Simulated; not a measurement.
Runs of the program on CdPd. It takes space group P4/mmm (No. 123, tetragonal). The conventional cell has a = 3.028 Å, b = 3.028 Å, c = 3.631 Å, α = 90.00°, β = 90.00°, γ = 90.00°. Cd (site symmetry 4/mmm) has 8 Pd at 2.81 Å and 4 Cd at 3.03 Å as nearest neighbours. Pd (site symmetry 4/mmm) has 8 Cd at 2.81 Å and 4 Pd at 3.03 Å as nearest neighbours.

| task | level | spin | k mesh | cutoff (eV) | smearing | points for each segment of the path | gap on the mesh (eV) | pressure (GPa) |
| --- | --- | --- | --- | --- | --- | --- | --- | --- |
| single point | PBE | off | 9 × 9 × 7 | 420 | gaussian 0.02 eV | - | none | 6.2 |
| single point | PBE | off | 9 × 9 × 7 | 420 | gaussian 0.1 eV | - | none | 6.2 |
| band structure | PBE+D3(BJ) | off | 9 × 9 × 7 | 420 | methfessel-paxton 0.1 eV | 14 | none | (a) |
| band structure | r2SCAN | SOC, no magnetisation | 7 × 7 × 5 | 500 | methfessel-paxton 0.2 eV | 14 | none | 1.9 |

Alike in all rows: potentials or basis built-in PAW; cell as given.

Task: Fill in the values left out.

Result: (a) 0.4.

Caveats: pairwise dispersion overbinds metals, which lowers pressure and volume (some runs); the PAW data sets come from PBE, with cores solved anew for the run's functional, which leaves a small shift of forces and pressure (some runs).

A k mesh can miss the band edges, and rows without SOC leave out spin-orbit coupling on Cd, Pd.

A gap of «none» marks a metal or a gap under the smearing width.

Wall time of the runs with 2 atoms in the input: PBE single point (2 runs), 2 to 2.1 s each; PBE+D3(BJ) band structure, 3.8 s; r2SCAN band structure with spin-orbit coupling, 40 s. They ran on one thread of Intel Xeon at 2.3 GHz. Launch command: `dft run input.yaml --threads 1 --pin off --max-ram 3584MiB --backend cpu --events-out ev --progress --plain --runs-dir out`. Each time covers all that its run computed. The hosts were shared, and the program was a development build.
